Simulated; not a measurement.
# CaAu5: properties at the relaxed cell, part 3 of 3

Aim: for CaAu5, relax it again with other functionals.

DFT PBE, scalar-relativistic, plane waves, PAW. Steps at another level of theory say so in their titles or inputs.

**4. The cell under PBE+D3(BJ)**

The COD entry's cell or inner coordinates are ideal or old and differ from later refinements, so a difference from it is no clean test against experiment.

Contents of input.yaml:

```yaml
crystal:
  lattice:
    - [0.0, 3.9317842975, 3.9317842975]
    - [3.9317842975, 0.0, 3.9317842975]
    - [3.9317842975, 3.9317842975, 0.0]
  atoms:
    - { symbol: Ca, position: [0.0, 0.0, 0.0] }
    - { symbol: Au, position: [0.75, 0.75, 0.75] }
    - { symbol: Au, position: [0.3752975651, 0.8741073047, 0.3752975651] }
    - { symbol: Au, position: [0.3752975651, 0.3752975651, 0.8741073047] }
    - { symbol: Au, position: [0.3752975651, 0.3752975651, 0.3752975651] }
    - { symbol: Au, position: [0.8741073047, 0.3752975651, 0.3752975651] }
basis:
  ecutwfc: 420
kpoints:
  mp_grid: { grid: [8, 8, 8] }
hamiltonian:
  xc: pbe
  dispersion: d3bj
scf:
  occupations: { method: gaussian, width: 0.1 }
output:
  forces: true
  stress: true
  eigenvalues: true
relax:
  adjacent_minimum: "off"
  f_tol: 0.005
  max_steps: 50
  cell: { stress_tol: 0.05 }
```

The run is started by

```console
> dft run input.yaml --threads 1 --pin off --max-ram 2560MiB --backend cpu --events-out ev --progress --plain --runs-dir out
```

What it wrote:

```text
Warning: RAYON_NUM_THREADS=1 ignored (pool sized by the plan → 1); use --threads N
[... 4 set-up lines as earlier in the session ...]
Functional definition: PBE
  parameter kappa = 0.804
  parameter beta = 0.06672455060314922
  exchange = pbe_x(kappa = kappa, mu = beta*pi^2/3)
  correlation = pbe_c(beta = beta)
Crystal: 6 atoms, lattice volume = 121.562 Å³
Basis set: ecut = 420 eV, 2421 PW (Γ), exchange–correlation on 80×80×80 points (8 copies of the dense FFT grid, shifted against one another)
Bands: 63, of which v1, the nominal top of the filled ones, is band 53 counted from 1 (52 counted from 0)
[... 2 set-up lines as earlier in the session ...]
k-points: 29 of 512 (time reversal used)
[... 7 set-up lines as earlier in the session ...]
Functional: x = pbe(κ = 0.804, μ = 0.2195149727645171), c = pbe(β = 0.06672455060314922)
SCF iter   1: F=—  HF=-67569.273092 eV  |F-HF|=—  |Δ(HF+E_count)|=         —  Δρ=1.98e-3  dr2=6.13e-3  ethr=1.77e-3  ⟨swp⟩=8.2  Hψ=7724  notcnv=0  defer=11
preconditioner: auto → Kerker (q_TF=auto, 2.663 Å⁻¹)  [metal: Δε(μ)=0.075 eV  Ē_g=9.598 eV  σ=0.100 eV  W_gap=0.40  n_scr=50 (ndim 8)  ℏωp=26.7 eV  f_vac=0.000  D(μ)=2.04/eV (n_scr^D=14)]
SCF iter   2: F=—  HF=-67569.274406 eV  |F-HF|=—  |Δ(HF+E_count)|=   1.31e-3  Δρ=8.99e-4  dr2=4.94e-4  ethr=5.84e-6  ⟨swp⟩=2.3  Hψ=2943  notcnv=0  defer=15
SCF iter   3: F=—  HF=-67569.274636 eV  |F-HF|=—  |Δ(HF+E_count)|=   2.30e-4  Δρ=4.55e-4  dr2=2.13e-4  ethr=4.70e-7  ⟨swp⟩=2.0  Hψ=3024  notcnv=0  defer=15
SCF iter   4: F=—  HF=-67569.274700 eV  |F-HF|=—  |Δ(HF+E_count)|=   6.41e-5  Δρ=9.99e-5  dr2=3.20e-5  ethr=2.02e-7  ⟨swp⟩=2.0  Hψ=3139  notcnv=0  defer=15
SCF iter   5: F=—  HF=-67569.274651 eV  |F-HF|=—  |Δ(HF+E_count)|=   4.92e-5  Δρ=5.12e-5  dr2=7.03e-6  ethr=3.05e-8  ⟨swp⟩=2.5  Hψ=2574  notcnv=0  defer=15
SCF iter   6: F=—  HF=-67569.274650 eV  |F-HF|=—  |Δ(HF+E_count)|=   9.97e-7  Δρ=1.61e-5  dr2=7.64e-7  ethr=6.69e-9  ⟨swp⟩=2.1  Hψ=2485  notcnv=0  defer=15
SCF iter   7: F=—  HF=-67569.274650 eV  |F-HF|=—  |Δ(HF+E_count)|=   1.85e-7  Δρ=5.70e-6  dr2=1.03e-7  ethr=7.27e-10  ⟨swp⟩=2.1  Hψ=2353  notcnv=0  defer=15
SCF iter   8: F=-67569.274650 eV  HF=-67569.274650 eV  |F-HF|=3.77e-9  |Δ(HF+E_count)|=   3.28e-8  Δρ=1.73e-6  dr2=6.12e-9  ethr=9.52e-11  ⟨swp⟩=8.6  Hψ=6866  notcnv=0
SCF 1 converged in 8 iterations: F = -67569.274650 eV  dr2 = 6.12e-9
relax step   1: F+E_penalty+E_count = -67569.27464969 eV  Δ(F+E_penalty+E_count) = +0.000e0 eV  max|allowed force component| = 1.544e-3 eV/Å  Δτ_max = 0.0000 Å  P = -4.429 GPa  Ω = 121.562 Å³  (8 SCF iters, dr2 threshold 1.00e-7 eV, accepted)
Crystal: 6 atoms, lattice volume = 111.321 Å³
Basis set: ecut = 420 eV, 2109 PW (Γ), exchange–correlation on 80×80×80 points (8 copies of the dense FFT grid, shifted against one another)
[... 2 set-up lines as earlier in the session ...]
iter 1 solved again at ethr=3.45e-4 eV; its pass at ethr=3.10e-3 eV (dr2=3.63e-1 eV) is discarded
SCF iter   1: F=—  HF=-67569.365330 eV  |F-HF|=—  |Δ(HF+E_count)|=         —  Δρ=1.20e-2  dr2=3.70e-1  ethr=3.45e-4  ⟨swp⟩=1.1  Hψ=7576  notcnv=0
preconditioner: auto → Kerker (q_TF=auto, 2.702 Å⁻¹)  [metal: Δε(μ)=0.060 eV  Ē_g=9.917 eV  σ=0.100 eV  W_gap=0.31  n_scr=26 (ndim 8)  ℏωp=27.9 eV  f_vac=0.000  D(μ)=2.22/eV (n_scr^D=14)]
SCF iter   2: F=—  HF=-67569.294629 eV  |F-HF|=—  |Δ(HF+E_count)|=   7.07e-2  Δρ=5.90e-3  dr2=1.13e-1  ethr=3.45e-4  ⟨swp⟩=2.0  Hψ=2089  notcnv=0
SCF iter   3: F=—  HF=-67569.265101 eV  |F-HF|=—  |Δ(HF+E_count)|=   2.95e-2  Δρ=2.18e-3  dr2=1.56e-2  ethr=1.07e-4  ⟨swp⟩=2.1  Hψ=2545  notcnv=0
SCF iter   4: F=—  HF=-67569.259753 eV  |F-HF|=—  |Δ(HF+E_count)|=   5.35e-3  Δρ=6.55e-4  dr2=8.09e-4  ethr=1.49e-5  ⟨swp⟩=2.2  Hψ=2589  notcnv=0
SCF iter   5: F=—  HF=-67569.259610 eV  |F-HF|=—  |Δ(HF+E_count)|=   1.43e-4  Δρ=1.81e-4  dr2=4.23e-5  ethr=7.71e-7  ⟨swp⟩=2.1  Hψ=2753  notcnv=0
SCF iter   6: F=—  HF=-67569.259647 eV  |F-HF|=—  |Δ(HF+E_count)|=   3.75e-5  Δρ=6.21e-5  dr2=4.11e-6  ethr=4.03e-8  ⟨swp⟩=2.0  Hψ=3230  notcnv=0
SCF iter   7: F=-67569.259647 eV  HF=-67569.259647 eV  |F-HF|=1.79e-7  |Δ(HF+E_count)|=   1.56e-7  Δρ=1.63e-5  dr2=4.32e-7  ethr=5.71e-10  ⟨swp⟩=7.2  Hψ=7661  notcnv=0
SCF 2 converged in 7 iterations: F = -67569.259647 eV  dr2 = 4.32e-7
relax step   2: F+E_penalty+E_count = -67569.25964716 eV  Δ(F+E_penalty+E_count) = +1.500e-2 eV  max|allowed force component| = 3.023e-2 eV/Å  Δτ_max = 0.0018 Å  P = +5.989 GPa  Ω = 111.321 Å³  energy of the carried Pulay correction = +3.052e-3 eV  (7 SCF iters, dr2 threshold 6.00e-7 eV, rejected (line search))
Crystal: 6 atoms, lattice volume = 116.987 Å³
Basis set: ecut = 420 eV, 2277 PW (Γ), exchange–correlation on 80×80×80 points (8 copies of the dense FFT grid, shifted against one another)
iter 1 solved again at ethr=1.10e-4 eV; its pass at ethr=3.10e-3 eV (dr2=1.15e-1 eV) is discarded
SCF iter   1: F=—  HF=-67569.384471 eV  |F-HF|=—  |Δ(HF+E_count)|=         —  Δρ=6.47e-3  dr2=1.15e-1  ethr=1.10e-4  ⟨swp⟩=1.7  Hψ=8879  notcnv=0
preconditioner: auto → Kerker (q_TF=auto, 2.680 Å⁻¹)  [metal: Δε(μ)=0.077 eV  Ē_g=9.976 eV  σ=0.100 eV  W_gap=0.37  n_scr=26 (ndim 8)  ℏωp=27.2 eV  f_vac=0.000  D(μ)=1.92/eV (n_scr^D=14)]
SCF iter   2: F=—  HF=-67569.362338 eV  |F-HF|=—  |Δ(HF+E_count)|=   2.21e-2  Δρ=3.36e-3  dr2=3.92e-2  ethr=1.10e-4  ⟨swp⟩=2.0  Hψ=1999  notcnv=0
SCF iter   3: F=—  HF=-67569.351235 eV  |F-HF|=—  |Δ(HF+E_count)|=   1.11e-2  Δρ=1.23e-3  dr2=6.19e-3  ethr=3.73e-5  ⟨swp⟩=2.0  Hψ=2293  notcnv=0
SCF iter   4: F=—  HF=-67569.349038 eV  |F-HF|=—  |Δ(HF+E_count)|=   2.20e-3  Δρ=4.27e-4  dr2=3.62e-4  ethr=5.90e-6  ⟨swp⟩=2.1  Hψ=2545  notcnv=0
SCF iter   5: F=—  HF=-67569.348947 eV  |F-HF|=—  |Δ(HF+E_count)|=   9.08e-5  Δρ=1.46e-4  dr2=2.27e-5  ethr=3.45e-7  ⟨swp⟩=2.0  Hψ=2735  notcnv=0
SCF iter   6: F=—  HF=-67569.348959 eV  |F-HF|=—  |Δ(HF+E_count)|=   1.11e-5  Δρ=2.81e-5  dr2=1.16e-6  ethr=2.17e-8  ⟨swp⟩=2.0  Hψ=2855  notcnv=0
SCF iter   7: F=—  HF=-67569.348930 eV  |F-HF|=—  |Δ(HF+E_count)|=   2.83e-5  Δρ=1.18e-5  dr2=2.25e-7  ethr=1.10e-9  ⟨swp⟩=2.1  Hψ=3205  notcnv=0
SCF iter   8: F=—  HF=-67569.348930 eV  |F-HF|=—  |Δ(HF+E_count)|=   3.35e-8  Δρ=3.38e-6  dr2=1.17e-8  ethr=2.14e-10  ⟨swp⟩=2.0  Hψ=2615  notcnv=0
SCF iter   9: F=—  HF=-67569.348930 eV  |F-HF|=—  |Δ(HF+E_count)|=   1.48e-9  Δρ=1.06e-6  dr2=1.72e-9  ethr=1.12e-11  ⟨swp⟩=2.0  Hψ=3228  notcnv=0
SCF iter  10: F=—  HF=-67569.348930 eV  |F-HF|=—  |Δ(HF+E_count)|=  2.04e-10  Δρ=2.27e-7  dr2=7.93e-11  ethr=1.64e-12  ⟨swp⟩=2.0  Hψ=2652  notcnv=0
SCF iter  11: F=-67569.348930 eV  HF=-67569.348930 eV  |F-HF|=2.91e-11  |Δ(HF+E_count)|=    0.00e0  Δρ=6.39e-8  dr2=7.38e-12  ethr=1.00e-12  ⟨swp⟩=4.1  Hψ=5741  notcnv=0
SCF 3 converged in 11 iterations: F = -67569.348930 eV  dr2 = 7.38e-12
relax step   3: F+E_penalty+E_count = -67569.34893020 eV  Δ(F+E_penalty+E_count) = -7.428e-2 eV  max|allowed force component| = 3.801e-3 eV/Å  Δτ_max = 0.0002 Å  P = -0.508 GPa  Ω = 116.987 Å³  energy of the carried Pulay correction = +1.331e-3 eV  (11 SCF iters, accepted)
Crystal: 6 atoms, lattice volume = 116.419 Å³
Basis set: ecut = 420 eV, 2229 PW (Γ), exchange–correlation on 80×80×80 points (8 copies of the dense FFT grid, shifted against one another)
iter 1 solved again at ethr=8.01e-7 eV; its pass at ethr=3.10e-3 eV (dr2=8.41e-4 eV) is discarded
SCF iter   1: F=—  HF=-67569.350220 eV  |F-HF|=—  |Δ(HF+E_count)|=         —  Δρ=6.40e-4  dr2=1.11e-3  ethr=8.01e-7  ⟨swp⟩=2.3  Hψ=7354  notcnv=0
preconditioner: auto → Kerker (q_TF=auto, 2.682 Å⁻¹)  [metal: Δε(μ)=0.036 eV  Ē_g=9.845 eV  σ=0.100 eV  W_gap=0.20  n_scr=26 (ndim 8)  ℏωp=27.3 eV  f_vac=0.000  D(μ)=1.78/eV (n_scr^D=14)]
SCF iter   2: F=—  HF=-67569.350005 eV  |F-HF|=—  |Δ(HF+E_count)|=   2.15e-4  Δρ=3.20e-4  dr2=3.50e-4  ethr=8.01e-7  ⟨swp⟩=1.2  Hψ=1992  notcnv=0
SCF iter   3: F=—  HF=-67569.349933 eV  |F-HF|=—  |Δ(HF+E_count)|=   7.18e-5  Δρ=1.20e-4  dr2=6.08e-5  ethr=3.33e-7  ⟨swp⟩=1.4  Hψ=1941  notcnv=0
SCF iter   4: F=—  HF=-67569.349912 eV  |F-HF|=—  |Δ(HF+E_count)|=   2.15e-5  Δρ=4.51e-5  dr2=3.76e-6  ethr=5.79e-8  ⟨swp⟩=2.0  Hψ=2430  notcnv=0
SCF iter   5: F=-67569.349910 eV  HF=-67569.349911 eV  |F-HF|=1.32e-7  |Δ(HF+E_count)|=   9.56e-7  Δρ=1.59e-5  dr2=2.68e-7  ethr=5.71e-10  ⟨swp⟩=6.2  Hψ=7025  notcnv=0
SCF 4 converged in 5 iterations: F = -67569.349910 eV  dr2 = 2.68e-7
relax step   4: F+E_penalty+E_count = -67569.34991047 eV  Δ(F+E_penalty+E_count) = -9.803e-4 eV  max|allowed force component| = 4.833e-4 eV/Å  Δτ_max = 0.0002 Å  P = +0.054 GPa  Ω = 116.419 Å³  energy of the carried Pulay correction = +1.500e-3 eV  (5 SCF iters, dr2 threshold 6.00e-7 eV, accepted)
Crystal: 6 atoms, lattice volume = 116.472 Å³
iter 1 solved again at ethr=5.28e-9 eV; its pass at ethr=3.10e-3 eV (dr2=5.54e-6 eV) is discarded
SCF iter   1: F=—  HF=-67569.349906 eV  |F-HF|=—  |Δ(HF+E_count)|=         —  Δρ=5.50e-5  dr2=7.48e-6  ethr=5.28e-9  ⟨swp⟩=2.1  Hψ=7017  notcnv=0
preconditioner: auto → Kerker (q_TF=auto, 2.682 Å⁻¹)  [metal: Δε(μ)=0.035 eV  Ē_g=9.858 eV  σ=0.100 eV  W_gap=0.19  n_scr=26 (ndim 8)  ℏωp=27.3 eV  f_vac=0.000  D(μ)=1.78/eV (n_scr^D=14)]
SCF iter   2: F=—  HF=-67569.349905 eV  |F-HF|=—  |Δ(HF+E_count)|=   1.48e-6  Δρ=3.04e-5  dr2=2.46e-6  ethr=5.28e-9  ⟨swp⟩=1.1  Hψ=1831  notcnv=0
SCF iter   3: F=—  HF=-67569.349904 eV  |F-HF|=—  |Δ(HF+E_count)|=   6.52e-7  Δρ=9.01e-6  dr2=3.35e-7  ethr=2.35e-9  ⟨swp⟩=1.6  Hψ=1949  notcnv=0
SCF iter   4: F=—  HF=-67569.349904 eV  |F-HF|=—  |Δ(HF+E_count)|=   1.13e-7  Δρ=3.75e-6  dr2=2.91e-8  ethr=3.19e-10  ⟨swp⟩=2.0  Hψ=2230  notcnv=0
SCF iter   5: F=-67569.349904 eV  HF=-67569.349904 eV  |F-HF|=9.60e-10  |Δ(HF+E_count)|=   7.58e-9  Δρ=1.42e-6  dr2=2.27e-9  ethr=6.89e-12  ⟨swp⟩=4.1  Hψ=5829  notcnv=0
SCF 5 converged in 5 iterations: F = -67569.349904 eV  dr2 = 2.27e-9
relax step   5: F+E_penalty+E_count = -67569.34990403 eV  Δ(F+E_penalty+E_count) = +6.445e-6 eV  max|allowed force component| = 1.753e-4 eV/Å  Δτ_max = 0.0000 Å  P = +0.001 GPa  Ω = 116.472 Å³  energy of the carried Pulay correction = +1.484e-3 eV  (5 SCF iters, dr2 threshold 7.24e-9 eV, accepted)
[... 1 set-up line as earlier in the session ...]
iter 1 solved again at ethr=1.44e-6 eV; its pass at ethr=3.10e-3 eV (dr2=1.51e-3 eV) is discarded
SCF iter   1: F=—  HF=-67569.348453 eV  |F-HF|=—  |Δ(HF+E_count)|=         —  Δρ=1.05e-4  dr2=2.23e-6  ethr=1.44e-6  ⟨swp⟩=2.8  Hψ=11336  notcnv=0
eigensolver tolerance schedule: the retry pair's looser diagonalisation over-reported the residual by 674.65 of it (diagonalisation noise at 0.46 of the residual, at the tolerance the schedule requests for it); recorded, not acted on — ethr = c·dr2/N_el stays at c = 1.0e-1
preconditioner: auto → Kerker (q_TF=auto, 2.682 Å⁻¹)  [metal: Δε(μ)=0.035 eV  Ē_g=9.857 eV  σ=0.100 eV  W_gap=0.19  n_scr=26 (ndim 8)  ℏωp=27.3 eV  f_vac=0.000  D(μ)=1.78/eV (n_scr^D=14)]
SCF iter   2: F=—  HF=-67569.348346 eV  |F-HF|=—  |Δ(HF+E_count)|=   1.08e-4  Δρ=5.27e-5  dr2=5.12e-7  ethr=2.13e-9  ⟨swp⟩=2.3  Hψ=3354  notcnv=0
SCF iter   3: F=—  HF=-67569.348346 eV  |F-HF|=—  |Δ(HF+E_count)|=   3.73e-7  Δρ=8.91e-6  dr2=1.43e-8  ethr=4.87e-10  ⟨swp⟩=2.5  Hψ=3342  notcnv=0
SCF iter   4: F=—  HF=-67569.348346 eV  |F-HF|=—  |Δ(HF+E_count)|=   1.69e-8  Δρ=7.44e-7  dr2=4.25e-10  ethr=1.36e-11  ⟨swp⟩=2.0  Hψ=3345  notcnv=0
SCF iter   5: F=-67569.348346 eV  HF=-67569.348346 eV  |F-HF|=0.00e0  |Δ(HF+E_count)|=  2.33e-10  Δρ=1.27e-7  dr2=2.35e-11  ethr=1.00e-12  ⟨swp⟩=5.3  Hψ=6931  notcnv=0
SCF 6 converged in 5 iterations: F = -67569.348346 eV  dr2 = 2.35e-11
relax step   6: F+E_penalty+E_count = -67569.34834617 eV  Δ(F+E_penalty+E_count) = +1.558e-3 eV  max|allowed force component| = 1.838e-4 eV/Å  Δτ_max = 0.0000 Å  P = +0.006 GPa  Ω = 116.472 Å³  stress off target by 6.26e-3 GPa  SCF on the basis re-selected at this cell (its energy is not comparable with the rows above)  (5 SCF iters)
basis re-selected at this cell: Δ(F+E_penalty+E_count) = +1.558e-3 eV, ΔP = +0.005 GPa vs the last step (what re-selecting the basis moved, of the pressure what is left beyond the Pulay correction that the steps carried, after the strain that the cell walked since its last selection, with what the two solves' SCF thresholds leave and, on support functions, any second-order correction that the steps lacked; it is no measure of the basis error at this ecutwfc). This SCF's stress stands 6.26e-3 GPa from its target on what of the cell is left free (relax.cell.stress_tol is 5.00e-2 GPa) and its largest allowed force component is 1.84e-4 eV/Å (relax.f_tol is 5.00e-3 eV/Å): within both
SCF converged after 5 iterations
Free energy (F): -67569.348346 eV
Harris-Foulkes:  -67569.348346 eV  (|F-HF|=0.00e0)
Internal energy: -67569.339446 eV  (E = F + TS)
E sigma→0 (E₀):  -67569.343896 eV
Entropy (-TS):   -0.008900 eV (-1.483 meV/atom)
Fermi energy:    17.129332 eV
--- Per-component energies (eV) ---
  E_band       = -1446.192728
  E_kinetic    = 3304.459612
  E_local      = -11198.372022  (includes V_loc(G=0)·N_el)
  E_nonlocal   = 429.650731
  E_hartree    = 4719.812589
  E_xc         = -1280.028536
  E_vxc        = -1550.903609  (∫ρ·V_xc dr)
  E_paw        = -49390.104483  (= ΣΔE_a)
  E_vpaw       = -1870.659771  (= ΣTr[D̂ρ^β])
  E_aug_tail   = 0.006961  (compensation charges beyond the density's cutoff)
  E_ewald      = -14151.382328
  E_disp       = -3.381971  (pairwise vdW)
  E_smearing   = -0.008900  (= −TS)
  E_closure    = 0.000000  (closes the sum)
  Σ components = -67569.348346   (vs F -67569.348346, Δ=0.00e0)
--- Forces (eV/Å), atoms counted from 1 ---
  atom   1  Ca     0.00000000    -0.00000000    -0.00000000
  atom   2  Au    -0.00000000     0.00000000     0.00000000
  atom   3  Au     0.00018382    -0.00018382     0.00018382
  atom   4  Au     0.00018382     0.00018382    -0.00018382
  atom   5  Au    -0.00018382    -0.00018382    -0.00018382
  atom   6  Au    -0.00018382     0.00018382     0.00018382
  max |Σ_I F_I| component: 6.64e-18 eV/Å
--- Stress (GPa, compression-positive) ---
        0.006262       0.000000       0.000000
        0.000000       0.006262      -0.000000
        0.000000      -0.000000       0.006262
  P = ⅓ Tr σ = 0.0063 GPa (0.063 kbar)
--- Band table (eV; the first three rows and the last of 29) ---
  k-point 0: bands = ["-88.8155", "-88.7977", "-88.7977", "-88.7977", "-88.0528", "-40.5421", "-40.3353", "-40.3353", "-40.3353", "-40.2541", "-40.2541", "-40.1561", "-40.1561", "-40.1561", "-40.1411", "-40.1411", "-40.1411", "-39.5019", "-39.5019", "-39.5019", "-24.1219", "-5.1507", "-5.1507", "-5.1507", "7.5605", "9.7088", "10.1251", "10.1251", "10.1251", "11.0251", "11.0251", "11.3949", "11.3949", "11.3949", "12.9806", "12.9806", "13.0585", "13.0585", "13.0585", "13.6018", "13.6018", "13.6018", "13.9329", "13.9329", "13.9837", "13.9837", "13.9837", "15.4266", "15.4266", "15.4266", "16.5368", "17.2170", "17.2170", "17.2170", "18.7583", "19.1445", "19.1445", "20.6800", "20.6800", "20.6800", "22.9066", "22.9066", "22.9066"]
  k-point 1: bands = ["-88.8150", "-88.7983", "-88.7977", "-88.7977", "-88.0528", "-40.5341", "-40.3346", "-40.3319", "-40.3319", "-40.2522", "-40.2522", "-40.1652", "-40.1581", "-40.1581", "-40.1444", "-40.1444", "-40.1411", "-39.5019", "-39.5019", "-39.5019", "-24.1219", "-5.1516", "-5.1506", "-5.1506", "7.6937", "9.8049", "10.1628", "10.1973", "10.1973", "11.0708", "11.0708", "11.3466", "11.4392", "11.4392", "12.9144", "12.9144", "13.0004", "13.0761", "13.0761", "13.5388", "13.5388", "13.5954", "13.7792", "13.7792", "13.8244", "14.1445", "14.1445", "15.1271", "15.1271", "15.4265", "15.7771", "17.1313", "17.3397", "17.3397", "19.0372", "19.1311", "19.1311", "20.8305", "20.8305", "21.1072", "22.7243", "22.7243", "22.8867"]
  k-point 2: bands = ["-88.8137", "-88.7996", "-88.7977", "-88.7977", "-88.0528", "-40.5131", "-40.3321", "-40.3237", "-40.3237", "-40.2458", "-40.2458", "-40.1894", "-40.1685", "-40.1685", "-40.1489", "-40.1489", "-40.1411", "-39.5020", "-39.5018", "-39.5018", "-24.1218", "-5.1537", "-5.1505", "-5.1505", "8.0566", "10.0542", "10.3004", "10.3770", "10.3770", "11.2121", "11.2121", "11.2403", "11.5824", "11.5824", "12.7434", "12.7801", "12.7801", "12.9611", "12.9611", "13.4230", "13.4462", "13.4462", "13.5801", "13.7046", "13.7046", "14.2090", "14.2090", "14.5494", "14.5494", "14.5649", "15.4264", "16.8564", "17.5371", "17.5371", "19.1391", "19.1391", "19.5796", "20.9673", "20.9673", "21.1717", "22.4769", "22.4769", "23.6671"]
  k-point 28: bands = ["-88.8069", "-88.8064", "-88.7978", "-88.7978", "-88.0528", "-40.4101", "-40.4042", "-40.2829", "-40.2819", "-40.2366", "-40.2331", "-40.2153", "-40.2137", "-40.1729", "-40.1721", "-40.1649", "-40.1649", "-39.5021", "-39.5019", "-39.5019", "-24.1215", "-5.1542", "-5.1527", "-5.1516", "9.8845", "9.9222", "10.8575", "11.0136", "11.2373", "11.3508", "11.3617", "11.4806", "11.8125", "11.8646", "12.1254", "12.2032", "12.3383", "12.3647", "12.4239", "12.7188", "12.9787", "13.0267", "13.2101", "13.2807", "13.7626", "13.9112", "14.0106", "14.1483", "14.2243", "14.5107", "14.5702", "14.8932", "15.6486", "18.9420", "19.0557", "20.0512", "20.2028", "20.6333", "21.6552", "21.7739", "22.6307", "22.7881", "25.1745"]
--- Relaxed structure (5 steps of the walk, 4 accepted, 1 SCFs on fresh bases) ---
  F+E_penalty+E_count = -67569.34834617 eV   max|allowed force component| = 1.838e-4 eV/Å   (the final SCF, on the basis selected at the relaxed cell)
  cell:  # Å, volume = 116.4718 Å³
    - [-2.6238631524737714e-33, 3.876117290085114, 3.876117290085114]
    - [3.876117290085114, -2.6255822159875714e-33, 3.876117290085114]
    - [3.876117290085114, 3.876117290085114, -3.768856323917403e-33]
  atoms:
    - { symbol: Ca, position: [-1.0053502739287921e-21, 2.1543220155614974e-21, -1.4362146770399393e-22] }
    - { symbol: Au, position: [0.75, 0.75, 0.75] }
    - { symbol: Au, position: [0.37526989001374483, 0.8741903299587657, 0.3752698900137448] }
    - { symbol: Au, position: [0.37526989001374483, 0.37526989001374483, 0.8741903299587657] }
    - { symbol: Au, position: [0.37526989001374483, 0.37526989001374483, 0.37526989001374483] }
    - { symbol: Au, position: [0.8741903299587657, 0.37526989001374483, 0.3752698900137448] }
```

Run time: 2.3 min. Hardware: 1 thread of Arm Neoverse V1, shared host; peak memory 0.45 GiB.

The steps of the relaxation:

```
step  energy from step 1 (eV/cell)  largest force component (eV/Å)  pressure (GPa)  volume (Å³)
   1                        0.0000                          0.0015           -4.43       121.56
   2                        0.0150                          0.0302            5.99       111.32
   3                       -0.0743                          0.0038           -0.51       116.99
   4                       -0.0753                          0.0005            0.05       116.42
   5                       -0.0753                          0.0002            0.00       116.47
   6                       -0.0737                          0.0002            0.01       116.47
```

Step 1 is the start. Step 6 repeats the geometry before it on a plane-wave basis chosen anew for that cell, so its energy need not be comparable with the rows above. Step 2 was tried and not accepted.

Lengths and angles in the start's conventional setting:

|  | before | after | change |
| --- | --- | --- | --- |
| a (Å) | 7.864 | 7.752 | -1.4 % |
| b (Å) | 7.864 | 7.752 | -1.4 % |
| c (Å) | 7.864 | 7.752 | -1.4 % |
| volume (Å³/atom) | 20.26 | 19.41 | -4.2 % |
| shortest distance (Å) | 2.774 | 2.735 | -1.4 % |
| space group (0.01 Å) | F-43m | F-43m | same |

The run keeps the 24 symmetry operations of the start, so it could not have lowered the symmetry.

**5. Relaxed cells side by side**

Lengths are those of the vectors of the cell that was run.

```
functional  a (Å)  b (Å)  c (Å)  volume (Å³/atom)  against the listed cell  gap on the mesh (eV)
       PBE  5.560  5.560  5.560             20.26                   +4.6 %                  0.00
    PBEsol  5.458  5.458  5.458             19.16                   -1.1 %                  0.00
PBE+D3(BJ)  5.482  5.482  5.482             19.41                   +0.2 %                  0.00
```

**6. Outcome**

This closing draws on all 3 parts.

```
                                                                                                       quantity          value
step 3, run with basis.precision f64, mp_grid.shift [0.5, 0.5, 0.5], eigensolver.kind davidson (against step 2)  -0.3 meV/atom
```

What this shows: The volumes rise in the order PBEsol, PBE+D3(BJ), PBE, over 5.7 %. PBE+D3(BJ) comes nearest to the reported cell (+0.2 %). The runs treat Au without spin-orbit coupling.
